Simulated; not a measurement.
# Ge2W (I4/mmm): notebook, part 2 of 2

The steps go on from the part before.

## (3) Relaxation of cell and atoms, r2SCAN, target pressure 2 GPa, at which the enthalpy is minimised

input.yaml

```yaml
crystal:
  lattice:
    - [-1.66, 1.66, 4.096]
    - [1.66, -1.66, 4.096]
    - [1.66, 1.66, -4.096]
  atoms:
    - { symbol: W, position: [0.0, 0.0, 0.0] }
    - { symbol: Ge, position: [0.6667, 0.6667, 0.0] }
    - { symbol: Ge, position: [0.3333, 0.3333, 0.0] }
hamiltonian:
  xc: r2scan
  pseudopotentials: { kind: paw }
kpoints:
  mp_grid: { grid: [11, 11, 11] }
scf:
  occupations: { method: fermi_dirac, width: 0.05 }
output:
  forces: true
  stress: true
  eigenvalues: true
relax:
  f_tol: 0.01
  max_steps: 40
  cell: { stress_tol: 0.05, p_target: 2.0 }
```

Potentials or basis: built-in PAW.

Started as:

```sh
dft run input.yaml --threads 2 --pin off --max-ram 5632MiB --backend cpu --events-out ev --progress --plain --runs-dir out
```

The log of the run:

```text
Warning: RAYON_NUM_THREADS=2 ignored (pool sized by the plan → 2); use --threads N
basis.fft_grid_basis auto: the FFT boxes are laid along the combinations [[1, 0, 1], [0, 1, 1], [0, 0, 1]] of the cell's own vectors, 3.320, 3.320 and 4.721 Å long. The dense box has 25×25×36 points. Along the cell's own vectors, as sized, it would have 36×36×36, 2.07 times as many. Of the 16 symmetry operations that the crystal satisfies within crystal.symmetry.tolerance (time reversal apart; of a slab, those that keep its plane) the dense box along the cell's own vectors carries 16, and the one as laid loses 12 of those. basis.fft_grid_basis: typed keeps the cell's own vectors: state it where this run's energies or levels are differenced outside the engine with another run's, or held beside a run that keeps those vectors.
Engine: dft, x86_64-unknown-linux-gnu
Pseudopotentials: kind: paw
Pseudopotential: W, paw, valence charge 14, recommended cutoff 500 eV (meta_gga), W.paw
Pseudopotential: Ge, paw, valence charge 14, recommended cutoff 500 eV (meta_gga), Ge.paw
Functional definition: r2SCAN
  parameter k0 = 0.174
  parameter k1 = 0.065
  parameter a1 = 4.9479
  exchange = r2scan_x(k0 = k0, k1 = k1, a1 = a1)
  correlation = r2scan_c
Crystal: 3 atoms, lattice volume = 45.148 Å³
Basis set: ecut = 500 eV, 1139 PW (Γ), FFT grids on a1+a3, a2+a3, a3, exchange–correlation on 100×100×144 points (64 copies of the dense FFT grid, shifted against one another)
Bands: 26, of which v1, the nominal top of the filled ones, is band 21 counted from 1 (20 counted from 0)
Symmetry: 16 space group operations
Space group: I4/mmm (ITA 139), of the structure as read, at distance tolerance 3.6e-5 Å
k-points: 126 of 1331
Non-local potential: W, projectors of the file, l = 0: 3, l = 1: 2, l = 2: 2, l = 3: 1
Non-local potential: Ge, projectors of the file, l = 0: 2, l = 1: 2, l = 2: 3, l = 3: 1
PAW form: soft (Blöchl's): semilocal exchange-correlation on the pseudo side does not see the compensation charge
PAW frozen core: W, regenerated for the run's functional (the file was generated under x = pbe(κ = 0.804, μ = 0.2195149727645171), c = pbe(β = 0.06672455060314922))
PAW frozen core: Ge, regenerated for the run's functional (the file was generated under x = pbe(κ = 0.804, μ = 0.2195149727645171), c = pbe(β = 0.06672455060314922))
PAW one-centre angular grid: W, 590 points (default); XC on 160 Gauss nodes
PAW one-centre angular grid: Ge, 590 points (default); XC on 160 Gauss nodes
Initial density: superposition of atomic densities (neutral atoms: chi_scale 0, normalization atom), corrected by the library's trained network
Initial wavefunctions: pseudopotential atomic-orbital guess
Functional: x = r2scan, c = r2scan; τ floored in thin density (d = 2e-4 eV/Å³)
SCF iter   1: F=—  HF=-19002.653852 eV  |F-HF|=—  |Δ(HF+E_count)|=         —  Δρ=9.01e-3  dr2=1.84e-2  dr2_τ=4.76e-2  ethr=1.77e-3  ⟨swp⟩=5.9  Hψ=15232  notcnv=0
preconditioner: auto → Kerker (q_TF=auto, 2.696 Å⁻¹)  [metal: Δε(μ)=0.077 eV  Ē_g=20.767 eV  σ=0.050 eV  W_gap=0.33  n_scr=14 (ndim 8)  ℏωp=32.2 eV  f_vac=0.000  D(μ)=0.73/eV (n_scr^D=2)]
SCF iter   2: F=—  HF=-19002.706613 eV  |F-HF|=—  |Δ(HF+E_count)|=   5.28e-2  Δρ=3.86e-3  dr2=2.90e-3  dr2_τ=1.79e-4  ethr=4.38e-5  ⟨swp⟩=2.0  Hψ=6999  notcnv=0  defer=57
SCF iter   3: F=—  HF=-19002.707485 eV  |F-HF|=—  |Δ(HF+E_count)|=   8.72e-4  Δρ=1.75e-3  dr2=4.34e-4  dr2_τ=2.79e-5  ethr=6.90e-6  ⟨swp⟩=2.0  Hψ=3805  notcnv=0  defer=57
SCF iter   4: F=—  HF=-19002.707818 eV  |F-HF|=—  |Δ(HF+E_count)|=   3.33e-4  Δρ=4.35e-4  dr2=4.26e-5  dr2_τ=8.45e-6  ethr=1.03e-6  ⟨swp⟩=3.0  Hψ=5761  notcnv=0  defer=57
SCF iter   5: F=—  HF=-19002.707876 eV  |F-HF|=—  |Δ(HF+E_count)|=   5.81e-5  Δρ=1.11e-4  dr2=3.90e-6  dr2_τ=1.21e-7  ethr=1.01e-7  ⟨swp⟩=2.0  Hψ=5590  notcnv=0  defer=57
SCF iter   6: F=—  HF=-19002.707881 eV  |F-HF|=—  |Δ(HF+E_count)|=   4.89e-6  Δρ=2.22e-5  dr2=4.26e-7  dr2_τ=1.16e-8  ethr=9.29e-9  ⟨swp⟩=2.0  Hψ=5602  notcnv=0  defer=57
SCF iter   7: F=-19002.707881 eV  HF=-19002.707881 eV  |F-HF|=3.35e-9  |Δ(HF+E_count)|=   8.48e-9  Δρ=5.60e-6  dr2=1.57e-8  dr2_τ=1.97e-9  ethr=2.38e-10  ⟨swp⟩=7.4  Hψ=12789  notcnv=0
SCF 1 converged in 7 iterations: F = -19002.707881 eV  dr2 = 1.57e-8
[... 51 lines left out ...]
SCF iter   2: F=—  HF=-19002.729982 eV  |F-HF|=—  |Δ(HF+E_count)|=   4.19e-7  Δρ=1.23e-5  dr2=1.24e-8  dr2_τ=7.45e-9  ethr=5.67e-11  ⟨swp⟩=2.1  Hψ=5848  notcnv=0
SCF iter   3: F=—  HF=-19002.729982 eV  |F-HF|=—  |Δ(HF+E_count)|=   9.99e-9  Δρ=3.96e-6  dr2=1.53e-9  dr2_τ=9.01e-10  ethr=2.95e-11  ⟨swp⟩=2.7  Hψ=5578  notcnv=0
SCF iter   4: F=—  HF=-19002.729982 eV  |F-HF|=—  |Δ(HF+E_count)|=  3.53e-10  Δρ=5.33e-7  dr2=6.76e-11  dr2_τ=1.71e-11  ethr=3.63e-12  ⟨swp⟩=2.0  Hψ=5413  notcnv=0
SCF iter   5: F=-19002.729982 eV  HF=-19002.729982 eV  |F-HF|=1.46e-11  |Δ(HF+E_count)|=  4.00e-11  Δρ=1.12e-7  dr2=4.60e-12  dr2_τ=5.74e-13  ethr=1.00e-12  ⟨swp⟩=6.1  Hψ=14617  notcnv=0
SCF 6 converged in 5 iterations: F = -19002.729982 eV  dr2 = 4.60e-12
relax step   6: F+E_penalty+E_count = -19002.72998185 eV  Δ(F+E_penalty+E_count) = +2.310e-4 eV  max|allowed force component| = 1.897e-4 eV/Å  Δτ_max = 0.0000 Å  P = +1.998 GPa  Ω = 44.708 Å³  stress off target by 4.17e-3 GPa  SCF on the basis re-selected at this cell (its energy is not comparable with the rows above)  (5 SCF iters)
basis re-selected at this cell: Δ(F+E_penalty+E_count) = +2.310e-4 eV, ΔP = -0.003 GPa vs the last step (what re-selecting the basis moved, of the pressure what is left beyond the Pulay correction that the steps carried, after the strain that the cell walked since its last selection, with what the two solves' SCF thresholds leave and, on support functions, any second-order correction that the steps lacked; it is no measure of the basis error at this ecutwfc). This SCF's stress stands 4.17e-3 GPa from its target on what of the cell is left free (relax.cell.stress_tol is 5.00e-2 GPa) and its largest allowed force component is 1.90e-4 eV/Å (relax.f_tol is 1.00e-2 eV/Å): within both
SCF converged after 5 iterations
Free energy (F): -19002.729982 eV
Harris-Foulkes:  -19002.729982 eV  (|F-HF|=1.46e-11)
Internal energy: -19002.724710 eV  (E = F + TS)
E sigma→0 (E₀):  -19002.727346 eV
Entropy (-TS):   -0.005272 eV (-1.757 meV/atom)
Fermi energy:    17.997591 eV
--- Per-component energies (eV) ---
  E_band       = -220.108719
  E_kinetic    = 679.046208
  E_local      = -4442.803539  (includes V_loc(G=0)·N_el)
  E_nonlocal   = 843.876722
  E_hartree    = 1932.883341
  E_xc         = -389.914289
  E_vxc        = -400.139302  (∫ρ·V_xc dr)
  E_paw        = -12663.290958  (= ΣΔE_a)
  E_vpaw       = -787.311538  (= ΣTr[D̂ρ^β])
  E_aug_tail   = -0.000023  (compensation charges beyond the density's cutoff)
  E_vtau       = 21.455987  (kinetic-family band-sum trace: ∫τ·v_τ [+ j·A + Jᵃ·Aᵃ] dr)
  E_ewald      = -4959.762692
  E_core_change = -2.759480  (= ΣΔE_core)
  E_smearing   = -0.005272  (= −TS)
  E_closure    = -0.000000  (closes the sum)
  Σ components = -19002.729982   (vs F -19002.729982, Δ=0.00e0)
--- Forces (eV/Å), atoms counted from 1 ---
  atom   1  W      0.00000000     0.00000000     0.00000000
  atom   2  Ge     0.00000000     0.00000000    -0.00018967
  atom   3  Ge    -0.00000000     0.00000000     0.00018967
  max |Σ_I F_I| component: 3.47e-17 eV/Å
--- Stress (GPa, compression-positive) ---
        1.995834       0.000000      -0.000000
        0.000000       1.995834       0.000000
        0.000000       0.000000       2.001912
  P = ⅓ Tr σ = 1.9979 GPa (19.979 kbar)
--- Band table (eV; the first three rows and the last of 126) ---
  k-point 0: bands = ["-57.9451", "-21.5837", "-21.5703", "-21.5703", "-7.6284", "-7.6202", "-7.5968", "-7.5718", "-7.5718", "-7.5414", "-7.5290", "-7.5290", "-7.5249", "-7.4765", "3.0364", "11.1657", "12.8852", "14.9867", "15.1878", "15.1878", "18.6086", "20.4781", "21.3391", "21.3391", "22.3091", "23.1885"]
  k-point 1: bands = ["-57.9443", "-21.5832", "-21.5818", "-21.5810", "-7.6321", "-7.6143", "-7.5996", "-7.5776", "-7.5709", "-7.5377", "-7.5344", "-7.5322", "-7.5145", "-7.4738", "3.3016", "11.4056", "12.4265", "14.6743", "15.0169", "15.7921", "17.4905", "19.8879", "21.2547", "21.4857", "22.2391", "22.7534"]
  k-point 2: bands = ["-57.9420", "-21.6163", "-21.6126", "-21.5740", "-7.6501", "-7.6021", "-7.5995", "-7.5864", "-7.5644", "-7.5433", "-7.5392", "-7.5236", "-7.5048", "-7.4645", "4.0693", "11.7860", "11.9502", "13.5824", "15.1436", "15.6094", "16.3062", "19.6796", "21.4804", "21.7221", "22.0100", "22.4890"]
  k-point 125: bands = ["-57.9446", "-21.5920", "-21.5839", "-21.5693", "-7.6881", "-7.6321", "-7.6250", "-7.6208", "-7.6164", "-7.5155", "-7.4864", "-7.4846", "-7.4797", "-7.4577", "5.3065", "6.2873", "14.3463", "15.5057", "16.7730", "17.2036", "17.4637", "17.4925", "19.0274", "21.6540", "22.5727", "25.4277"]
--- Relaxed structure (5 steps of the walk, 5 accepted, 1 SCFs on fresh bases) ---
  F+E_penalty+E_count = -19002.72998185 eV   max|allowed force component| = 1.897e-4 eV/Å   (the final SCF, on the basis selected at the relaxed cell)
  cell:  # Å, volume = 44.7081 Å³
    - [-1.6556056163695732, 1.6556056163695732, 4.077672412718796]
    - [1.6556056163695732, -1.6556056163695732, 4.077672412718796]
    - [1.6556056163695732, 1.6556056163695732, -4.077672412718796]
  atoms:
    - { symbol: W, position: [1.4337797284252483e-19, 1.4337797284252507e-19, 3.855243801829369e-34] }
    - { symbol: Ge, position: [0.6625416417424292, 0.6625416417424292, -5.985579506212243e-34] }
    - { symbol: Ge, position: [0.3374583582575705, 0.3374583582575705, -3.5567150068275326e-34] }
```

Wall time 52 s (2 threads of AMD EPYC 7R43 (Zen 3), shared host); peak memory 0.62 GiB.

Results:

| Item | Value |
| --- | --- |
| Free energy | -19002.7300 eV |
| Relaxed volume | 14.90 Å³/atom |
| Relaxed cell | a = 4.702 Å, b = 4.702 Å, c = 4.702 Å, α = 138.77°, β = 138.77°, γ = 59.73° |
| Space group after relaxing (to 0.05 Å) | I4/mmm (No. 139) |
| Energy change on relaxing (the enthalpy is what falls) | -7.4 meV/atom |
| Ionic steps | 6 |
| Pressure after relaxing | 2.0 GPa |
| Band gap on the k mesh | none (metal or under the smearing width) |

The path:
```tsv
step	energy change (eV)	largest force (eV/Å)	volume (Å³)
1	0.0000	0.6854	45.15
2	-0.0001	0.4147	44.07
3	-0.0233	0.0119	44.80
4	-0.0223	0.0032	44.70
5	-0.0223	0.0002	44.71
6	-0.0221	0.0002	44.71
```

Final structure:
```yaml
crystal:
  lattice:
    - [-1.65561, 1.65561, 4.07767]
    - [1.65561, -1.65561, 4.07767]
    - [1.65561, 1.65561, -4.07767]
  atoms:
    - { symbol: W, position: [0.00000, 0.00000, 0.00000] }
    - { symbol: Ge, position: [0.66254, 0.66254, 0.00000] }
    - { symbol: Ge, position: [0.33746, 0.33746, 0.00000] }
```

Levels at points of the mesh, in eV from the Fermi level:
```
           k point  band 19  band 20  band 21  band 22  band 23  band 24
(0.00, 0.00, 0.00)    -2.81    -2.81     0.61     2.48     3.34     3.34
```

Caveat: the plane-wave basis is chosen anew once the cell has moved, so the energies of steps on either side of that aren't comparable; the PAW data sets come from PBE, with cores solved anew for the run's functional, which leaves a small shift of forces and pressure.

## (4) Relaxation of cell and atoms, r2SCAN, target pressure 5 GPa, at which the enthalpy is minimised

input.yaml: that of step 3 with these lines changed.

```diff
@@ -23,2 +23,2 @@
   max_steps: 40
-  cell: { stress_tol: 0.05, p_target: 2.0 }
+  cell: { stress_tol: 0.05, p_target: 5.0 }
```

Started as:

```sh
dft run input.yaml --threads 2 --pin off --max-ram 5632MiB --backend cpu --events-out ev --progress --plain --runs-dir out
```

It took 48 s on 2 threads of AMD EPYC 7R43 (Zen 3), shared host; peak memory 0.62 GiB.

The run converged. Its results:

```
Free energy                                            : -19002.7159 eV
Relaxed volume                                         : 14.69 Å³/atom
Relaxed cell                                           : a = 4.680 Å, b = 4.680 Å, c = 4.680 Å, α = 138.78°, β = 138.78°, γ = 59.71°
Space group after relaxing (to 0.05 Å)                 : I4/mmm (No. 139)
Energy change on relaxing (the enthalpy is what falls) : -2.7 meV/atom
Ionic steps                                            : 6
Pressure after relaxing                                : 5.0 GPa
Band gap on the k mesh                                 : none (metal or under the smearing width)
```

Step by step:
```
step  energy change (eV)  largest force (eV/Å)  volume (Å³)
   1              0.0000                0.6854        45.15
   2              0.0717                0.5451        42.75
   3             -0.0120                0.0275        44.18
   4             -0.0085                0.0103        44.06
   5             -0.0086                0.0013        44.06
   6             -0.0081                0.0013        44.06
```

Final structure:
```
W Ge
1.0
    -1.64737    1.64737    4.05895
     1.64737   -1.64737    4.05895
     1.64737    1.64737   -4.05895
W Ge
1 2
Direct
  0.00000 0.00000 0.00000
  0.66283 0.66283 0.00000
  0.33717 0.33717 0.00000
```

Levels at points of the mesh, in eV from the Fermi level:
| k point | band 17 | band 18 | band 19 | band 20 | band 21 | band 22 | band 23 | band 24 | band 25 | band 26 |
| --- | --- | --- | --- | --- | --- | --- | --- | --- | --- | --- |
| (0.00, 0.00, 0.00) | -5.10 | -3.08 | -2.87 | -2.87 | 0.63 | 2.54 | 3.40 | 3.40 | 4.39 | 5.15 |

Caveat: the plane-wave basis is chosen anew once the cell has moved, so the energies of steps on either side of that aren't comparable; the PAW data sets come from PBE, with cores solved anew for the run's functional, which leaves a small shift of forces and pressure.

## (5) The runs side by side

```tsv
cell	target pressure (GPa)	gap on the mesh (eV)	pressure (GPa)
relaxed	0	none	0.0
relaxed to 2 GPa	2	none	2.0
relaxed to 5 GPa	5	none	5.0
```

Alike in all rows: task relaxation of cell and atoms; level r2SCAN; potentials or basis built-in PAW; no spin polarisation; k mesh 11 × 11 × 11; cutoff (eV) 500; smearing fermi-dirac 0.05 eV.

Caveats: the plane-wave basis is chosen anew once the cell has moved, so the energies of steps on either side of that aren't comparable; the PAW data sets come from PBE, with cores solved anew for the run's functional, which leaves a small shift of forces and pressure.

Total energies depend on the potentials used, so only differences within one code and one set of settings carry meaning.
